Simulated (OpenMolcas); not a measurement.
# Ru⁵⁺ among point charges: CASSCF and CASPT2 levels and susceptibility

Aim: the splitting of the states of Ru⁵⁺ in the field of 6 point charges, its lowest levels with spin-orbit coupling and its magnetic susceptibility.

Program: OpenMolcas 26.06. Level of theory: state-averaged CASSCF and CASPT2, spin-orbit coupling by RASSI with atomic mean-field integrals. These are calculated values, not measurements, unless marked.

### Step 1. The atom as given

```
Species                           : Ru⁵⁺ (ruthenium, Z = 44, 39 electrons)
Basis                             : ANO-RCC-VTZP [7s6p4d2f1g], 68 functions
Scalar Hamiltonian                : DKH2, point nucleus
Inactive shells                   : 1s 2s 2p 3s 3p 3d 4s 4p
Active space                      : 3 electrons in 5 orbitals (4d)
Some configurations of this space : 4d3
Orbitals                          : optimised for each spin and parity, averaged over all roots
```

Outer shells as boxes (Hund's rule):

4d3
```
4d [↑ ][↑ ][↑ ][  ][  ]
```

The ion sits among 6 point charges of -1.7 e arranged as a tetragonal octahedron (D4h), 2.16 Å from the ion, with the axial distance 2.441 Å.

The work runs as a chain of OpenMolcas steps in one folder; each step below is one input file. Labels, J, g values, rates, χT and fits are worked out afterwards by a script from the matrices that RASSI stores. The input lists half of the charges; inversion (Group=XYZ) makes the rest.

### Step 2. Basis and integrals

The input, a.inp:

```
&GATEWAY
Coord
1

Ru 0.0 0.0 0.0
Basis=ANO-RCC-VTZP
Group=XYZ
NoMove
AngMom=0.0 0.0 0.0
AMFI
XField
3 Angstrom 0
2.160000 0.000000 0.000000 -1.700000
0.000000 2.160000 0.000000 -1.700000
0.000000 0.000000 2.440800 -1.700000
&SEWARD
```

Log:

```text
Basis set label: RU.ANO-RCC...7S6P4D2F1G.

      Electronic valence basis set:
      ------------------
      Associated Effective Charge  44.000000 au
      Associated Actual Charge     44.000000 au
      Nuclear Model: Point charge

      Shell  nPrim  nBasis  Cartesian Spherical Contaminant
         s      21       7        X
         p      18       6        X
         d      13       4                 X
         f       6       2                 X
         g       4       1                 X
                  Relativistic Douglas-Kroll-Hess integrals:
                    - DKH order of Hamiltonian: 2
                    - DKH order of Properties : 0
                  Atomic mean-field integrals
```

### Step 3. Reference wave functions, quartets of even parity, 10 roots

The input, a.inp:

```
&RASSCF
FileOrb=start.orb
Symmetry=1
Spin=4
nActEl=3 0 0
Inactive=9 9
Ras2=5 0
CIRoot=10 10 1
SDav=10
CIMx=300
Iter=120 100
PrWF=0.3
OrbListing=Nothing
MaxOrb=0
>>> COPY $Project.JobIph JOB001
```

start.orb holds the contracted functions of the basis, ordered by shell, or the orbitals of the step before.

Log (excerpt; [...] marks lines left out):

```text
[...]
      Number of active orbitals                  5
[...]
      Spin quantum number                      1.5
[...]
      Active orbitals                            5   0
[...]
      Number of CSFs                            10
      Number of root(s) required                10
[...]
      Convergence after  7 iterations
[...]
      Natural orbitals and occupation numbers for root  1
      sym 1:   1.000000   1.000000  -0.000000   1.000000   0.000000
      Natural orbitals and occupation numbers for root  2
      sym 1:   1.000000   0.065552   0.934448   0.065552   0.934448
      Natural orbitals and occupation numbers for root  3
      sym 1:   0.934448   0.065552   0.934448   1.000000   0.065552
::    RASSCF root number  1 Total energy:  -4533.78289583
::    RASSCF root number  2 Total energy:  -4533.77166714
::    RASSCF root number  3 Total energy:  -4533.77166714
[...]
::    RASSCF root number  7 Total energy:  -4533.75742646
::    RASSCF root number  8 Total energy:  -4533.70445950
::    RASSCF root number  9 Total energy:  -4533.69156940
::    RASSCF root number 10 Total energy:  -4533.69156940
```

### Step 4. CASSCF: doublets of even parity, 40 roots

The input, a.inp:

```
&RASSCF
FileOrb=start.orb
Symmetry=1
Spin=2
nActEl=3 0 0
Inactive=9 9
Ras2=5 0
CIRoot=40 40 1
SDav=40
CIMx=300
Iter=120 100
PrWF=0.3
OrbListing=Nothing
MaxOrb=0
>>> COPY $Project.JobIph JOB002
```

Log (excerpt; [...] marks lines left out):

```text
[...]
      Number of active orbitals                  5
[...]
      Spin quantum number                      0.5
[...]
      Active orbitals                            5   0
[...]
      Number of CSFs                            40
      Number of root(s) required                40
[...]
      Convergence after  7 iterations
[...]
      Natural orbitals and occupation numbers for root  1
      sym 1:   0.943746   0.797008   0.088108   0.943746   0.227393
      Natural orbitals and occupation numbers for root  2
      sym 1:   1.115665   0.629290   0.280194   0.834575   0.140276
      Natural orbitals and occupation numbers for root  3
      sym 1:   1.115665   0.629290   0.140276   0.834575   0.280194
::    RASSCF root number  1 Total energy:  -4533.70257807
::    RASSCF root number  2 Total energy:  -4533.70079359
::    RASSCF root number  3 Total energy:  -4533.70079359
[...]
::    RASSCF root number 27 Total energy:  -4533.64835340
::    RASSCF root number 28 Total energy:  -4533.64272014
::    RASSCF root number 29 Total energy:  -4533.60425145
::    RASSCF root number 30 Total energy:  -4533.60380855
```

### Step 5. RASSI: spin-orbit coupling between the states

The input, a.inp:

```
&RASSI
NrOfJobIphs=2 10 40
1 2 3 4 5 6 7 8 9 10
1 2 3 4 5 6 7 8 9 10 11 12 13 14 15 16 17 18 19 20 21 22 23 24 25 26 27
28 29 30 31 32 33 34 35 36 37 38 39 40
IphNames
JOB001
JOB002
EJob
SpinOrbit
DIPRint=1.0
SOCoupling=1000.0
Subsets=2
Property=9
'ANGMOM' 1 'ANGMOM' 2 'ANGMOM' 3 'MLTPL  1' 1 'MLTPL  1' 2 'MLTPL  1' 3
'AMFI' 1 'AMFI' 2 'AMFI' 3
SOProperty=3
'ANGMOM' 1 'ANGMOM' 2 'ANGMOM' 3
```

Log:

```text
SPIN-FREE ENERGIES:
  (Shifted by EMIN (a.u.) =      -4533.7828958323)

 SF State       Relative EMIN(au)   Rel lowest level(eV)    D:o, cm**(-1)      L_eff

     1             0.0000000000        0.0000000000              0.0000         3.0
     2             0.0112286943        0.3055483378           2464.4135         3.0
     3             0.0112286943        0.3055483378           2464.4135         3.0
     4             0.0166333401        0.4526162426           3650.5962         3.0
     5             0.0234747990        0.6387818215           5152.1228         2.9
     6             0.0254693679        0.6930568087           5589.8801         3.0
     7             0.0254693679        0.6930568087           5589.8801         3.0
     8             0.0784363350        2.1343614069          17214.7857         1.2
    11             0.0803177616        2.1855576336          17627.7111         4.0
    12             0.0821022424        2.2341158296          18019.3594         4.0
    13             0.0821022424        2.2341158296          18019.3594         4.0
    14             0.0822274688        2.2375234146          18046.8434         4.0
    15             0.0843412229        2.2950415923          18510.7588         4.1
    16             0.0881013188        2.3973590139          19336.0045         4.0
    17             0.0907163991        2.4685189760          19909.9483         4.0
    18             0.0907163991        2.4685189760          19909.9483         4.0
    19             0.0912944418        2.4842483187          20036.8140         4.0
    10             0.0913264354        2.4851189071          20043.8357         1.0
     9             0.0913264354        2.4851189071          20043.8357         1.0
    20             0.1003626907        2.7310079421          22027.0646         4.1
    21             0.1003626907        2.7310079421          22027.0646         4.1
    22             0.1018863148        2.7724678656          22361.4614         4.8
    23             0.1026136683        2.7922601625          22521.0970         4.5
    24             0.1092430250        2.9726541486          23976.0726         4.2
    25             0.1114073752        3.0315491174          24451.0926         3.1
    26             0.1114073752        3.0315491174          24451.0926         3.1
    27             0.1157364095        3.1493481409          25401.2058         1.7
    28             0.1176302922        3.2008833152          25816.8650         4.6
    29             0.1176302922        3.2008833152          25816.8650         4.6
    30             0.1179961408        3.2108385616          25897.1595         4.0
    31             0.1198310706        3.2607695474          26299.8801         4.3
    32             0.1198310706        3.2607695474          26299.8801         4.3
    33             0.1203326857        3.2744191873          26409.9718         2.8
    34             0.1264851119        3.4418352355          27760.2733         4.8
    35             0.1275367697        3.4704523007          27991.0855         3.3
    36             0.1345424358        3.6610861859          29528.6515         3.3
    37             0.1345424358        3.6610861859          29528.6515         3.3
    38             0.1401756918        3.8143748924          30765.0083         3.5
    39             0.1786443867        4.8611614066          39207.9109         3.0
    40             0.1790872773        4.8732130754          39305.1142         3.0
Eigenvalues of complex Hamiltonian:
   -----------------------------------
  (Shifted by EMIN (a.u.) =      -4533.7828958323)

 SO State       Relative EMIN(au)   Rel lowest level(eV)    D:o, cm**(-1)     J-value

     1            -0.0063693037        0.0000000000              0.0000         1.5
     2            -0.0063693037        0.0000000000              0.0000         1.5
     3            -0.0052737465        0.0298116296            240.4470         2.0
     4            -0.0052737465        0.0298116296            240.4470         2.0
     5             0.0043298301        0.2911382636           2348.1885         2.0
     6             0.0043298301        0.2911382636           2348.1885         2.0
     7             0.0082637470        0.3981855958           3211.5834         2.2
     8             0.0082637470        0.3981855958           3211.5834         2.2
     9             0.0103004295        0.4536065497           3658.5836         2.6
    10             0.0103004295        0.4536065497           3658.5836         2.6
    11             0.0115384218        0.4872940366           3930.2915         2.5
    12             0.0115384218        0.4872940366           3930.2915         2.5
    13             0.0129582231        0.5259287971           4241.9018         2.8
    14             0.0129582231        0.5259287971           4241.9018         2.8
    15             0.0155546608        0.5965814667           4811.7540         2.2
    16             0.0155546608        0.5965814667           4811.7540         2.2
    17             0.0202062160        0.7231567310           5832.6524         2.7
    18             0.0202062160        0.7231567310           5832.6524         2.7
    19             0.0228370036        0.7947441085           6410.0435         3.0
    20             0.0228370036        0.7947441085           6410.0435         3.0
    21             0.0269795002        0.9074671835           7319.2164         3.4
    22             0.0269795002        0.9074671835           7319.2164         3.4
    23             0.0280543104        0.9367142590           7555.1100         2.6
    24             0.0280543104        0.9367142590           7555.1100         2.6
    25             0.0303345150        0.9987617888           8055.5571         4.0
    26             0.0303345150        0.9987617888           8055.5571         4.0
    27             0.0315436168        1.0316631237           8320.9243         4.0
    28             0.0315436168        1.0316631237           8320.9243         4.0
    29             0.0731997852        2.1651852111          17463.3965         1.6
    30             0.0731997852        2.1651852111          17463.3965         1.6
    31             0.0745540371        2.2020362830          17760.6204         1.8
    32             0.0745540371        2.2020362830          17760.6204         1.8
    33             0.0763933195        2.2520857076          18164.2962         3.1
    34             0.0763933195        2.2520857076          18164.2962         3.1
    35             0.0772510114        2.2754246914          18352.5378         3.5
    36             0.0772510114        2.2754246914          18352.5378         3.5
    37             0.0796884505        2.3417507900          18887.4939         2.4
    38             0.0796884505        2.3417507900          18887.4939         2.4
    39             0.0815960797        2.3936600240          19306.1701         3.7
    40             0.0815960797        2.3936600240          19306.1701         3.7
    41             0.0820288270        2.4054356787          19401.1472         2.8
Weights of the five most important spin-orbit-free states for each spin-orbit state.

 SO State  Total energy (au)           Spin-free states, spin, and weights
 -------------------------------------------------------------------------------------------------------
    1        -0.006369       1 1.5  0.6656    2 1.5  0.1461    3 1.5  0.1461    4 1.5  0.0162    7 1.5  0.0055
    2        -0.006369       1 1.5  0.6656    2 1.5  0.1461    3 1.5  0.1461    4 1.5  0.0162    7 1.5  0.0055
    3        -0.005274       1 1.5  0.7708    4 1.5  0.0986    3 1.5  0.0445    2 1.5  0.0445    6 1.5  0.0111
    4        -0.005274       1 1.5  0.7708    4 1.5  0.0986    3 1.5  0.0445    2 1.5  0.0445    6 1.5  0.0111
    5         0.004330       3 1.5  0.3837    2 1.5  0.3837    1 1.5  0.0853    7 1.5  0.0535    6 1.5  0.0535
    6         0.004330       3 1.5  0.3837    2 1.5  0.3837    1 1.5  0.0853    7 1.5  0.0535    6 1.5  0.0535
    7         0.008264       2 1.5  0.2640    3 1.5  0.2640    5 1.5  0.2330    7 1.5  0.0823    6 1.5  0.0823
    8         0.008264       3 1.5  0.2640    2 1.5  0.2640    5 1.5  0.2330    7 1.5  0.0823    6 1.5  0.0823
    9         0.010300       4 1.5  0.2789    3 1.5  0.2451    2 1.5  0.2451    1 1.5  0.1030    6 1.5  0.0593
   10         0.010300       4 1.5  0.2789    3 1.5  0.2451    2 1.5  0.2451    1 1.5  0.1030    6 1.5  0.0593
   11         0.011538       4 1.5  0.3394    2 1.5  0.1408    3 1.5  0.1408    1 1.5  0.1185    5 1.5  0.0995
   12         0.011538       4 1.5  0.3394    2 1.5  0.1408    3 1.5  0.1408    1 1.5  0.1185    5 1.5  0.0995
```

Time for these steps: 7 s (1 thread, shared host).

Spin-free states, with their symmetry labels:

```csv
state,degeneracy,E (cm-1),free-ion L (%)
4B1,1,0,F (100)
4E,2,2464,F (99)
4B2,1,3651,F (100)
4A2,1,5152,F (92)
4E,2,5590,F (100)
4A2,1,17215,P (92)
2A1,1,17628,G (84)
2E,2,18019,G (81)
2B1,1,18047,G (84)
2A2,1,18511,G (74)
2A1,1,19336,G (98)
2E,2,19910,G (89)
2B2,1,20037,G (92)
4E,2,20044,P (99)
2E,2,22027,H (59)
2A2,1,22361,H (87)
2B2,1,22521,H (75)
2B1,1,23976,H (62)
2E,2,24451,P (59)
2A2,1,25401,P (86)
2E,2,25817,H (77)
2A1,1,25897,H (58)
2E,2,26300,H (70)
2B2,1,26410,D (79)
```

With spin-orbit coupling:

| E (cm-1) | Degeneracy | Label | 2S+1 | g |
| --- | --- | --- | --- | --- |
| 0.0 | 2 | E3/2 | 4 | 0.75 1.98 1.98 |
| 240.4 | 2 | E1/2 | 4 | 0.30 0.30 3.18 |
| 2348 | 2 | E3/2 | 4 | 1.29 2.68 2.68 |
| 3212 | 2 | E1/2 | 4 | 2.42 2.84 2.84 |
| 3659 | 2 | E3/2 | 4 | 1.68 2.70 2.70 |
| 3930 | 2 | E3/2 | 4 | 0.93 0.93 1.50 |
| 4242 | 2 | E1/2 | 4 | 1.65 3.49 3.49 |
| 4812 | 2 | E1/2 | 4 | 0.80 0.80 5.99 |
| 5833 | 2 | E3/2 | 4 | 1.95 2.15 2.15 |
| 6410 | 2 | E1/2 | 4 | 0.72 3.29 3.29 |
| 7319 | 2 | E3/2 | 4 | 3.70 3.70 4.55 |
| 7555 | 2 | E1/2 | 4 | 3.56 3.56 5.14 |
| 8056 | 2 | E3/2 | 4 | 1.83 4.48 4.48 |
| 8321 | 2 | E1/2 | 4 | 1.96 5.94 5.94 |
| 17463 | 2 | E3/2 | 4 | 0.13 0.13 5.30 |
| 17761 | 2 | E1/2 | 4 | 1.69 2.46 2.46 |
| 18164 | 2 | E1/2 | 2 | 0.61 1.27 1.27 |
| 18353 | 2 | E3/2 | 2 | 1.41 2.67 2.67 |
| 18887 | 2 | E1/2 | 2 | 1.02 1.36 1.36 |
| 19306 | 2 | E3/2 | 2 | 1.26 3.44 3.44 |
| 19401 | 2 | E1/2 | 2 | 0.13 0.44 0.44 |
| 20038 | 2 | E1/2 | 2 | 0.98 0.98 1.97 |
| 20350 | 2 | E3/2 | 2 | 1.05 1.05 3.27 |
| 21014 | 2 | E1/2 | 4 | 1.10 3.54 3.54 |

The table of states holds 24 of 37 computed; the rest, higher up, is left out. Principal g values are given for doublets only; a zero marks a field direction without first-order Zeeman splitting.

Powder χT (cm³ K/mol): 0.27 at 2 K, 0.27 at 5 K, 0.27 at 10 K, 0.28 at 20 K, 0.30 at 50 K, 0.34 at 100 K, 0.38 at 150 K, 0.41 at 200 K, 0.44 at 250 K, 0.47 at 300 K.

Orbitals of the lowest block (energies include the constant potential of the surroundings):

```csv
shell,space,energy (hartree),mean occupation,⟨r²⟩ (bohr²)
1s,inactive,-817.0422,2.000,0.00147
2s,inactive,-120.6537,2.000,0.0248
2p,inactive,-107.9049,6.000,0.0196
3s,inactive,-22.7022,2.000,0.183
3p,inactive,-18.3890,6.000,0.186
3d,inactive,-11.4277,10.000,0.175
4s,inactive,-3.5439,2.000,1.13
4p,inactive,-2.1798,6.000,1.34
4d,RAS2,,3.000,2.02
```

(Continued in part 2 of 2.)

Of two timed runs behind this, the shorter took 4.4 s of wall time and the longer 7 s, on one thread (processor not recorded).
